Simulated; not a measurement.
# (CuMe)2 ring (C2H6Cu2): one molecule under many settings

How do the results and run time of (CuMe)2 ring (C2H6Cu2) respond when the settings are drawn wide?

Program: an electronic-structure code, Gaussian basis. Level of theory: the settings change from run to run. These are calculated values, not measurements.

### Step 1. The molecule

The geometry comes from an earlier relaxation with PBE0-D4/def2-SVP; it is a stationary point, not always the lowest conformer.

10 atoms, charge 0, spin multiplicity 1.

Atoms are counted from 1 here; the program's logs count them from 0.

Bond lengths: Cu1–C2 2.309 Å, Cu1–C4 1.987 Å, C2–Cu3 2.004 Å, C2–H5 1.102 Å, C2–H6 1.102 Å, C2–H7 1.134 Å, Cu3–C4 2.428 Å, C4–H8 1.103 Å, C4–H9 1.103 Å, C4–H10 1.130 Å. Angles: C2–Cu1–C4 122.5°, Cu1–C2–Cu3 61.7°, Cu1–C2–H5 125.4°, Cu1–C2–H6 125.3°, Cu1–C2–H7 58.0°, Cu3–C2–H5 111.1°, Cu3–C2–H6 111.1°, Cu3–C2–H7 119.7°, H5–C2–H6 108.2°, H5–C2–H7 103.0°, H6–C2–H7 103.0°, C2–Cu3–C4 116.2°, Cu1–C4–Cu3 59.6°, Cu1–C4–H8 112.1°, Cu1–C4–H9 112.1°, Cu1–C4–H10 117.0°, Cu3–C4–H8 125.3°, Cu3–C4–H9 125.5° and more.

### Step 2. revPBE/cc-pVDZ

This run has unrestricted orbitals, atoms shaken by 0.08 Å, D3(BJ) dispersion.

in.yaml

```yaml
crystal:
  periodic: [false, false, false]
  atoms:
    - {symbol: Cu, position_ang: [-0.484327, 0.903013, -0.295374]}
    - {symbol: C, position_ang: [-1.158216, -0.491600, 1.352444]}
    - {symbol: Cu, position_ang: [0.551022, -0.866850, 0.549077]}
    - {symbol: C, position_ang: [1.040647, 0.260826, -1.546542]}
    - {symbol: H, position_ang: [-0.831574, -0.163656, 2.522887]}
    - {symbol: H, position_ang: [-1.740693, -1.229445, 1.472731]}
    - {symbol: H, position_ang: [-1.755330, 0.369456, 1.131462]}
    - {symbol: H, position_ang: [0.947701, 0.144549, -2.525629]}
    - {symbol: H, position_ang: [1.908595, 1.229091, -1.353311]}
    - {symbol: H, position_ang: [1.736407, -0.540042, -1.094095]}
basis:
  gaussian: {orbitals: cc-pVDZ}
magnetization: {spin_polarized: true, initial_magnetization: 0}
hamiltonian: {xc: {name: revPBE}, dispersion: d3bj}
scf: {omitted_lower_state_checks: [starts]}
output: {forces: true}
```

Started as:

```bash
dft run in.yaml --threads 4 --pin off --events-out ev --progress --plain --max-ram 3916MiB
```

Output, shortened:

```text
Functional definition: revPBE
  name "revPBE"
  cite "Zhang & Yang, Phys. Rev. Lett. 80, 890 (1998) doi:10.1103/PhysRevLett.80.890"
  cite "Perdew, Burke & Ernzerhof, Phys. Rev. Lett. 77, 3865 (1996) doi:10.1103/PhysRevLett.77.3865"
[...]
1784 factors; their error is unknown
[...]
mean field -91447.21796708 eV, -3360.6232751394 hartree, gradient 6.0e-5 eV, S^2 0.000000; 0 other end points of the search recorded, 0 dependent functions left out
[...]
reference -91447.21803747 eV, -3360.6232777264 hartree; 38, 38 occupied and 106, 106 virtual orbitals, 1784 factors
Total energy: -91447.78134234 eV, -3360.6439787985 hartree
Atom 0 at    -0.484327     0.903013    -0.295374 Å, force     0.014884     0.001828    -1.101572 eV/Å
Atom 1 at    -1.158216    -0.491600     1.352444 Å, force     6.684731     5.870102     3.271554 eV/Å
Atom 2 at     0.551022    -0.866850     0.549077 Å, force     0.614298    -0.861017    -0.371618 eV/Å
Atom 3 at     1.040647     0.260826    -1.546542 Å, force     2.986532     3.794339     6.916221 eV/Å
Atom 4 at    -0.831574    -0.163656     2.522887 Å, force    -0.738544    -0.767250    -2.419520 eV/Å
Atom 5 at    -1.740693    -1.229445     1.472731 Å, force    -5.146328    -6.522986     0.714142 eV/Å
Atom 6 at    -1.755330     0.369456     1.131462 Å, force    -1.327565     1.694841    -0.637092 eV/Å
Atom 7 at     0.947701     0.144549    -2.525629 Å, force    -0.535243    -0.870646    -5.184607 eV/Å
Atom 8 at     1.908595     1.229091    -1.353311 Å, force    -2.155439    -2.240688    -0.783153 eV/Å
Atom 9 at     1.736407    -0.540042    -1.094095 Å, force    -0.397326    -0.098523    -0.404357 eV/Å
Dipole moment:    -0.005111     0.014769     0.128121 e Å
Checks for a lower state left out: starts
```

Run time: 4.2 s. Hardware: 4 threads of Arm Neoverse V2, shared host.

Largest force 9.479 eV/Å, dipole 0.62 D, ⟨S²⟩ 0.000.

### Step 3. LC-wPBE/def2-mTZVPP

Options: multiplicity 3.

in.yaml

```yaml
crystal:
  periodic: [false, false, false]
  atoms:
    - {symbol: Cu, position_ang: [-0.534036, 0.810797, -0.406212]}
    - {symbol: C, position_ang: [-1.114740, -0.433718, 1.450355]}
    - {symbol: Cu, position_ang: [0.572710, -0.907357, 0.478413]}
    - {symbol: C, position_ang: [1.109969, 0.448566, -1.462403]}
    - {symbol: H, position_ang: [-0.905084, -0.156094, 2.496458]}
    - {symbol: H, position_ang: [-1.820759, -1.280402, 1.454462]}
    - {symbol: H, position_ang: [-1.752528, 0.428016, 1.081194]}
    - {symbol: H, position_ang: [0.881703, 0.182892, -2.508185]}
    - {symbol: H, position_ang: [1.797289, 1.311053, -1.470126]}
    - {symbol: H, position_ang: [1.765485, -0.403754, -1.113966]}
basis:
  gaussian: {orbitals: def2-mTZVPP}
magnetization: {spin_polarized: true, initial_magnetization: 2}
hamiltonian: {xc: {name: LC-wPBE}}
scf: {omitted_lower_state_checks: [starts]}
output: {forces: true}
```

Same command.

Output, shortened:

```text
Functional definition: LC-wPBE
  name "LC-wPBE"
  cite "Vydrov & Scuseria, J. Chem. Phys. 125, 234109 (2006) doi:10.1063/1.2409292"
  cite "Heyd & Scuseria, J. Chem. Phys. 120, 7274 (2004) doi:10.1063/1.1668634"
  cite "Ernzerhof & Perdew, J. Chem. Phys. 109, 3313 (1998) doi:10.1063/1.476928"
  cite "Perdew, Burke & Ernzerhof, Phys. Rev. Lett. 77, 3865 (1996) doi:10.1103/PhysRevLett.77.3865"
  parent pbe
[...]
1474 factors; their error is unknown
397 factors; integrals over basis functions are off by at most 4.9e-5 eV
[...]
mean field -91438.45160251 eV, -3360.3011171837 hartree, gradient 5.0e-5 eV, S^2 2.016010; 0 other end points of the search recorded, 0 dependent functions left out
[...]
reference -91438.45160252 eV, -3360.3011171841 hartree; 39, 37 occupied and 95, 97 virtual orbitals, 1474 factors
Total energy: -91438.45160252 eV, -3360.3011171841 hartree
Atom 0 at    -0.534036     0.810797    -0.406212 Å, force     0.072365     0.041065    -0.108497 eV/Å
Atom 1 at    -1.114740    -0.433718     1.450355 Å, force    -0.795751     1.012394    -0.395433 eV/Å
Atom 2 at     0.572710    -0.907357     0.478413 Å, force     0.678313    -1.306738     0.816672 eV/Å
Atom 3 at     1.109969     0.448566    -1.462403 Å, force     0.589327    -0.429151    -0.052654 eV/Å
Atom 4 at    -0.905084    -0.156094     2.496458 Å, force     0.321125    -0.119906    -0.448163 eV/Å
Atom 5 at    -1.820759    -1.280402     1.454462 Å, force     0.497237     0.097088    -0.246280 eV/Å
Atom 6 at    -1.752528     0.428016     1.081194 Å, force    -0.098575    -0.060146     0.151326 eV/Å
Atom 7 at     0.881703     0.182892    -2.508185 Å, force    -0.306144     0.179027     0.343017 eV/Å
Atom 8 at     1.797289     1.311053    -1.470126 Å, force    -0.466509    -0.016359     0.162468 eV/Å
Atom 9 at     1.765485    -0.403754    -1.113966 Å, force    -0.491388     0.602726    -0.222457 eV/Å
Dipole moment:    -0.671781     0.726843    -0.195123 e Å
Checks for a lower state left out: starts
```

Run time: 7 s. Hardware: 4 threads of Arm Neoverse V2, shared host.

Largest force 1.684 eV/Å, dipole 4.85 D, ⟨S²⟩ 2.016.

### Step 4. r2SCAN50/STO-3G

Options: D4 dispersion.

in.yaml, as its differences from that of step 3:

```diff
@@ -14,6 +14,4 @@
 basis:
-  gaussian: {orbitals: def2-mTZVPP}
-magnetization: {spin_polarized: true, initial_magnetization: 2}
-hamiltonian: {xc: {name: LC-wPBE}}
-scf: {omitted_lower_state_checks: [starts]}
+  gaussian: {orbitals: STO-3G}
+hamiltonian: {xc: {name: r2SCAN50}, dispersion: d4}
 output: {forces: true}
```

The command is unchanged.

Output, shortened:

```text
Functional definition: r2SCAN50
  name "r2SCAN50"
  cite "Bursch, Neugebauer, Ehlert & Grimme, J. Chem. Phys. 156, 134105 (2022) doi:10.1063/5.0086040"
  cite "Furness, Kaplan, Ning, Perdew & Sun, J. Phys. Chem. Lett. 11, 8208 (2020) doi:10.1021/acs.jpclett.0c02405"
  cite "Furness, Kaplan, Ning, Perdew & Sun, J. Phys. Chem. Lett. 11, 9248 (2020) doi:10.1021/acs.jpclett.0c03077"
  parent r2scan
[...]
535 factors; integrals over basis functions are off by at most 6.1e-4 eV
[...]
mean field -90393.59411767 eV, -3321.9033128457 hartree, gradient 3.1e-6 eV, S^2 0.000000; 12 other end points of the search recorded, 0 dependent functions left out
[...]
reference -90393.59412204 eV, -3321.9033130062 hartree; 38, 38 occupied and 14, 14 virtual orbitals, 535 factors
Total energy: -90393.66226826 eV, -3321.9058173337 hartree
Atom 0 at    -0.534036     0.810797    -0.406212 Å, force     1.738571     0.957909    -1.482590 eV/Å
Atom 1 at    -1.114740    -0.433718     1.450355 Å, force    -0.961851     0.809105    -0.335331 eV/Å
Atom 2 at     0.572710    -0.907357     0.478413 Å, force    -1.167204    -0.762773     1.476650 eV/Å
Atom 3 at     1.109969     0.448566    -1.462403 Å, force     0.614751    -1.197293     0.200157 eV/Å
Atom 4 at    -0.905084    -0.156094     2.496458 Å, force     0.063949    -0.067097    -0.646762 eV/Å
Atom 5 at    -1.820759    -1.280402     1.454462 Å, force     0.830595     0.000181    -0.044542 eV/Å
Atom 6 at    -1.752528     0.428016     1.081194 Å, force     0.046171    -1.075021     1.218530 eV/Å
Atom 7 at     0.881703     0.182892    -2.508185 Å, force    -0.068455     0.172857     0.576274 eV/Å
Atom 8 at     1.797289     1.311053    -1.470126 Å, force    -0.915752    -0.044383     0.152620 eV/Å
Atom 9 at     1.765485    -0.403754    -1.113966 Å, force    -0.180774     1.206514    -1.115006 eV/Å
Dipole moment:    -0.112841    -0.050308     0.001340 e Å
```

Wall time 26 s (4 threads of Arm Neoverse V2, shared host).

Largest force 2.478 eV/Å, dipole 0.59 D.

### Step 5. The runs in one table

```
              level  charge  multiplicity  geometry  functions  energy (eV)   time
     revPBE/cc-pVDZ       0             1    shaken        144   -91447.781  4.2 s
LC-wPBE/def2-mTZVPP       0             3   relaxed        134   -91438.452    7 s
    r2SCAN50/STO-3G       0             1   relaxed         52   -90393.662   26 s
```

### Step 6. Results

```
quantity                  value
    runs                      3
quickest  revPBE/cc-pVDZ, 4.2 s
 slowest  r2SCAN50/STO-3G, 26 s
```

**Reading.** The runs differ in state or geometry as well as level, so their energies can't be set against each other. Run time spans a factor of 6, from revPBE/cc-pVDZ to r2SCAN50/STO-3G. The jobs differ in tasks and options as well as level. At the PBE0-D4/def2-SVP geometry and in the same state, the sound runs without point charges leave forces up to 2.48 eV/Å (r2SCAN50/STO-3G), against 9.5 eV/Å where the atoms were moved.
